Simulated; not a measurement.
**C3H11BO: reading failed and doubtful runs**

Aim: try 3 inputs for C3H11BO as typed, read how each ends, and find what has to change.

Computed with an electronic-structure code, Gaussian basis. Level: the settings change from run to run.

### Step 1. The geometry

The structure was relaxed beforehand with PBE0-D4 in a triple-zeta def2 set.

SMILES `C[OH+][BH-](C)C`, 16 atoms, charge 0, spin multiplicity 1.

Atoms are counted from 1 here; the program's logs count them from 0.

Bond lengths: C1–O2 1.429 Å, C1–H6 1.091 Å, C1–H7 1.087 Å, C1–H8 1.091 Å, O2–B3 1.706 Å, O2–H9 0.964 Å, B3–C4 1.597 Å, B3–C5 1.601 Å, B3–H10 1.215 Å, C4–H11 1.095 Å, C4–H12 1.099 Å, C4–H13 1.094 Å, C5–H14 1.096 Å, C5–H15 1.099 Å, C5–H16 1.095 Å. Angles: O2–C1–H6 109.2°, O2–C1–H7 105.9°, O2–C1–H8 111.1°, H6–C1–H7 110.1°, H6–C1–H8 110.8°, H7–C1–H8 109.6°, C1–O2–B3 117.3°, C1–O2–H9 110.4°, B3–O2–H9 107.7°, O2–B3–C4 102.1°, O2–B3–C5 106.3°, O2–B3–H10 99.3°, C4–B3–C5 116.1°, C4–B3–H10 115.3°, C5–B3–H10 114.8°, B3–C4–H11 109.2°, B3–C4–H12 113.5°, B3–C4–H13 113.5° and more.

### Step 2. Input 1

The input, in.yaml:

```yaml
crystal:
  periodic: [false, false, false]
  atoms:
    - {symbol: C, position_ang: [-0.346829, 4.232518, 1.975455]}
    - {symbol: O, position_ang: [1.194730, 1.501626, 1.742075]}
    - {symbol: B, position_ang: [0.570030, -0.574706, -1.321654]}
    - {symbol: C, position_ang: [2.751569, -3.284775, -0.832615]}
    - {symbol: C, position_ang: [-2.869829, -1.335142, -1.315367]}
    - {symbol: H, position_ang: [0.490785, 5.452142, 3.864023]}
    - {symbol: H, position_ang: [0.117578, 5.423705, -0.046446]}
    - {symbol: H, position_ang: [-2.711458, 3.874174, 2.172633]}
    - {symbol: H, position_ang: [0.802075, 0.284828, 3.434998]}
    - {symbol: H, position_ang: [1.327435, 1.178883, -3.191753]}
    - {symbol: H, position_ang: [2.652623, -4.736020, -2.753486]}
    - {symbol: H, position_ang: [2.161633, -4.665238, 1.063596]}
    - {symbol: H, position_ang: [5.054450, -2.629475, -0.579988]}
    - {symbol: H, position_ang: [-3.338763, -2.749212, -3.210254]}
    - {symbol: H, position_ang: [-3.571323, -2.588082, 0.630185]}
    - {symbol: H, position_ang: [-4.335309, 0.565057, -1.533716]}
basis:
  gaussian: {orbitals: aug-cc-pVDZ}
total_charge: 1
magnetization: {spin_polarized: true, initial_magnetization: 1}
hamiltonian: {xc: {name: PBEsol}, dispersion: d3bjatm}
output: {forces: true}
```

On the command line:

```sh
dft run in.yaml --threads 4 --pin off --events-out ev --progress --plain --max-ram 10444MiB
```

What it wrote:

```text
Functional definition: PBEsol
  name "PBEsol"
  cite "Perdew et al., Phys. Rev. Lett. 100, 136406 (2008) doi:10.1103/PhysRevLett.100.136406"
  cite "Perdew, Burke & Ernzerhof, Phys. Rev. Lett. 77, 3865 (1996) doi:10.1103/PhysRevLett.77.3865"
  parent pbesol
  exchange = pbesol_x
  correlation = pbesol_c
1792 factors; their error is unknown
mean field evaluation 1: about -5814.5926 eV, gradient 1.2e2 eV
mean field evaluation 2: about -5203.1517 eV, gradient 1.3e2 eV
mean field evaluation 4: about -5414.0310 eV, gradient 2.0e2 eV
mean field evaluation 8: about -5910.0687 eV, gradient 1.7e1 eV
mean field evaluation 16: about -5914.2139 eV, gradient 3.1e-1 eV
mean field evaluation 32: about -5914.2165 eV, gradient 4.0e-5 eV
mean field evaluation 64: about -5912.5225 eV, gradient 4.9e0 eV
mean field evaluation 96: about -5914.4884 eV, gradient 1.0e-1 eV
mean field evaluation 128: about -5912.9174 eV, gradient 4.5e0 eV
mean field evaluation 160: about -5914.6385 eV, gradient 3.0e0 eV
mean field evaluation 192: about -5912.5745 eV, gradient 4.8e0 eV
mean field evaluation 224: about -5914.2407 eV, gradient 1.6e0 eV
mean field -5914.83977555 eV, -217.3663525290 hartree, gradient 2.1e-6 eV, S^2 7.146561; 12 other end points of the search recorded, 0 dependent functions left out
the calculation of the forces begins
reference -5914.83999692 eV, -217.3663606644 hartree; 21, 20 occupied and 193, 194 virtual orbitals, 1792 factors
Total energy: -5914.93379242 eV, -217.3698075852 hartree
Atom 0 at    -0.346829     4.232518     1.975455 Å, force     0.029631     0.542083    -0.067715 eV/Å
Atom 1 at     1.194730     1.501626     1.742075 Å, force    -0.573390    -0.572619     0.994703 eV/Å
Atom 2 at     0.570030    -0.574706    -1.321654 Å, force     0.033366     0.062055     0.033504 eV/Å
Atom 3 at     2.751569    -3.284775    -0.832615 Å, force     0.594279    -0.539714    -0.223954 eV/Å
Atom 4 at    -2.869829    -1.335142    -1.315367 Å, force    -0.766588    -0.123539    -0.367067 eV/Å
Atom 5 at     0.490785     5.452142     3.864023 Å, force    -0.371285    -0.566001    -0.874497 eV/Å
Atom 6 at     0.117578     5.423705    -0.046446 Å, force    -0.209713    -0.578183     0.983097 eV/Å
Atom 7 at    -2.711458     3.874174     2.172633 Å, force     0.819331     0.109384    -0.067718 eV/Å
Atom 8 at     0.802075     0.284828     3.434998 Å, force     0.262965     0.900848    -1.214453 eV/Å
Atom 9 at     1.327435     1.178883    -3.191753 Å, force    -0.121533    -0.283013     0.301129 eV/Å
Atom 10 at     2.652623    -4.736020    -2.753486 Å, force     0.047963     0.673638     0.874984 eV/Å
Atom 11 at     2.161633    -4.665238     1.063596 Å, force     0.165591     0.464387    -0.599550 eV/Å
Atom 12 at     5.054450    -2.629475    -0.579988 Å, force    -1.045655    -0.292510    -0.120233 eV/Å
Atom 13 at    -3.338763    -2.749212    -3.210254 Å, force     0.218063     0.655244     0.862828 eV/Å
Atom 14 at    -3.571323    -2.588082     0.630185 Å, force     0.253304     0.404438    -0.609404 eV/Å
Atom 15 at    -4.335309     0.565057    -1.533716 Å, force     0.663670    -0.856498     0.094346 eV/Å
Dipole moment:    -0.460875    -0.651509    -0.168349 e Å
```

It took 40 s on 4 threads of AMD EPYC 7B13, shared host; peak memory 0.77 GiB.

What is wrong: It ended without an error, which proves nothing about the input. The geometry is stretched to more than twice its size. The shortest distance is 2.12 Å (O2–H9), against 0.96 Å in the relaxed molecule. It also asks for charge 1 and multiplicity 2, another species or state than the molecule above. Its energy is no property of the relaxed molecule. To mend it, use the relaxed coordinates, and set charge and spin to those of the species named.

### Step 3. Input 2

The input, in.yaml:

```yaml
crystal:
  periodic: [false, false, false]
  atoms:
    - {symbol: C, position_ang: [-0.297914, 3.635593, 1.696850]}
    - {symbol: O, position_ang: [1.026233, 1.289847, 1.496385]}
    - {symbol: B, position_ang: [0.489636, -0.493653, -1.135257]}
    - {symbol: C, position_ang: [2.363506, -2.821512, -0.715189]}
    - {symbol: C, position_ang: [-2.465088, -1.146842, -1.129857]}
    - {symbol: H, position_ang: [0.421568, 4.683209, 3.319067]}
    - {symbol: H, position_ang: [0.100995, 4.658782, -0.039896]}
    - {symbol: H, position_ang: [-2.329053, 3.327786, 1.866220]}
    - {symbol: H, position_ang: [0.688956, 0.244658, 2.950549]}
    - {symbol: H, position_ang: [1.140223, 1.012622, -2.741610]}
    - {symbol: H, position_ang: [2.278515, -4.068084, -2.365153]}
    - {symbol: H, position_ang: [1.856771, -4.007284, 0.913593]}
    - {symbol: H, position_ang: [4.341605, -2.258632, -0.498191]}
    - {symbol: H, position_ang: [-2.867887, -2.361482, -2.757502]}
    - {symbol: H, position_ang: [-3.067648, -2.223077, 0.541308]}
    - {symbol: H, position_ang: [-3.723887, 0.485365, -1.317411]}
basis:
  gaussian: {orbitals: cc-pVTZ}
total_charge: 1
magnetization: {spin_polarized: true, initial_magnetization: 1}
hamiltonian: {xc: {name: B2PLYP}}
```

Launched as before.

What it wrote:

```text
Functional definition: B2PLYP
  name "B2PLYP"
  cite "Grimme, J. Chem. Phys. 124, 034108 (2006) doi:10.1063/1.2148954"
  cite "Becke, Phys. Rev. A 38, 3098 (1988) doi:10.1103/PhysRevA.38.3098"
  cite "Lee, Yang & Parr, Phys. Rev. B 37, 785 (1988) doi:10.1103/PhysRevB.37.785"
  parameter a = 0.53
  parameter c = 0.27
  exchange = (1 - a)*b88_x + a*exact_x
  correlation = (1 - c)*lyp_c + c*(mp2_os + mp2_ss)
1645 factors; integrals over basis functions are off by at most 1.0e-3 eV
mean field evaluation 1: about -5913.0524 eV, gradient 6.5e1 eV
mean field evaluation 2: about -5913.1173 eV, gradient 6.6e1 eV
mean field evaluation 4: about -5869.6180 eV, gradient 7.0e1 eV
mean field evaluation 8: about -5934.4455 eV, gradient 2.1e1 eV
mean field evaluation 16: about -5942.1333 eV, gradient 3.5e0 eV
mean field evaluation 32: about -5934.6583 eV, gradient 1.5e1 eV
mean field evaluation 64: about -5940.7570 eV, gradient 1.3e0 eV
mean field evaluation 96: about -5943.7289 eV, gradient 6.8e-2 eV
mean field evaluation 128: about -5943.6594 eV, gradient 4.3e-1 eV
mean field evaluation 160: about -5909.6755 eV, gradient 6.4e1 eV
mean field evaluation 192: about -5935.5973 eV, gradient 6.1e0 eV
mean field -5943.77751175 eV, -218.4297947196 hartree, gradient 4.0e-6 eV, S^2 7.312060; 8 other end points of the search recorded, 0 dependent functions left out
5 core orbitals not correlated: weight in the atoms' cores, before any rotation towards them, 1.000 or more for the frozen orbitals, at most 0.000 for the correlated occupied ones
reference -5943.77786624 eV, -218.4298077472 hartree; 16, 15 occupied and 283, 284 virtual orbitals, 1645 factors
second order -18.70692860 eV of doubles, -0.00000000 eV of singles
Total energy: -5948.82873697 eV, -218.6154238226 hartree
```

It took 42 s on 4 threads of AMD EPYC 7B13, shared host; peak memory 1.1 GiB.

What is wrong: It ended without an error, which proves nothing about the input. The coordinates are in bohr but typed as ångström. The shortest distance is 1.82 Å (O2–H9), against 0.96 Å in the relaxed molecule. It also asks for charge 1 and multiplicity 2, another species or state than the molecule above. Its energy is no property of the relaxed molecule. Fix: take the coordinates from the file in ångström, and set charge and spin to those of the species named.

### Step 4. Input 3

The input, in.yaml:

```yaml
crystal:
  periodic: [false, false, false]
  atoms:
    - {symbol: C, position_ang: [-0.157649, 1.923872, 0.897934]}
    - {symbol: O, position_ang: [0.543059, 0.682557, 0.791852]}
    - {symbol: B, position_ang: [0.259104, -0.261230, -0.600752]}
    - {symbol: C, position_ang: [1.250713, -1.493079, -0.378461]}
    - {symbol: C, position_ang: [-1.304468, -0.606883, -0.597894]}
    - {symbol: H, position_ang: [0.223084, 2.478247, 1.756374]}
    - {symbol: H, position_ang: [0.053444, 2.465320, -0.021112]}
    - {symbol: H, position_ang: [-1.232481, 1.760988, 0.987560]}
    - {symbol: H, position_ang: [0.364580, 0.129467, 1.561363]}
    - {symbol: H, position_ang: [0.603380, 0.535856, -1.450797]}
    - {symbol: H, position_ang: [1.205738, -2.152736, -1.251585]}
    - {symbol: H, position_ang: [0.982561, -2.120563, 0.483453]}
    - {symbol: H, position_ang: [2.297477, -1.195216, -0.263631]}
    - {symbol: H, position_ang: [-1.517620, -1.249642, -1.459207]}
    - {symbol: H, position_ang: [-1.623329, -1.176401, 0.286448]}
    - {symbol: H, position_ang: [-1.970595, 0.256844, -0.697144]}
basis:
  gaussian: {orbitals: def2-SVP, point_charges: [{charge: -1.00, position_ang: [5.428, 0.950, -0.216]}]}
magnetization: {spin_polarized: true, initial_magnetization: 1}
hamiltonian: {xc: {name: revPBE0}, dispersion: d3bjatm}
accuracy: high
```

Same command.

What it wrote:

```text
Error: a molecule whose nuclei and cores have a total charge of 42 cannot have a net charge of 0 together with 1 unpaired electrons
```

It took 0.05 s on 4 threads of AMD EPYC 7B13, shared host.

**Diagnosis.** Refused before any calculation. The number of unpaired electrons doesn't fit the electron count. Cure: make charge and initial_magnetization agree: an even electron count takes an even number of unpaired electrons, and remove the point charge.

### Step 5. Summary

| input | level | ended | cause | time |
| --- | --- | --- | --- | --- |
| 1 | PBEsol/aug-cc-pVDZ | converged | the geometry is stretched to more than twice its size | 40 s |
| 2 | B2PLYP/cc-pVTZ | converged | the coordinates are in bohr but typed as ångström | 42 s |
| 3 | revPBE0/def2-SVP | refused | the number of unpaired electrons doesn't fit the electron count | 0.05 s |

2 converged, 1 refused. A refusal costs next to no computing time. The dangerous case is the input that converges on a wrong geometry, charge, spin, basis or grid: often only a look at the input shows it.
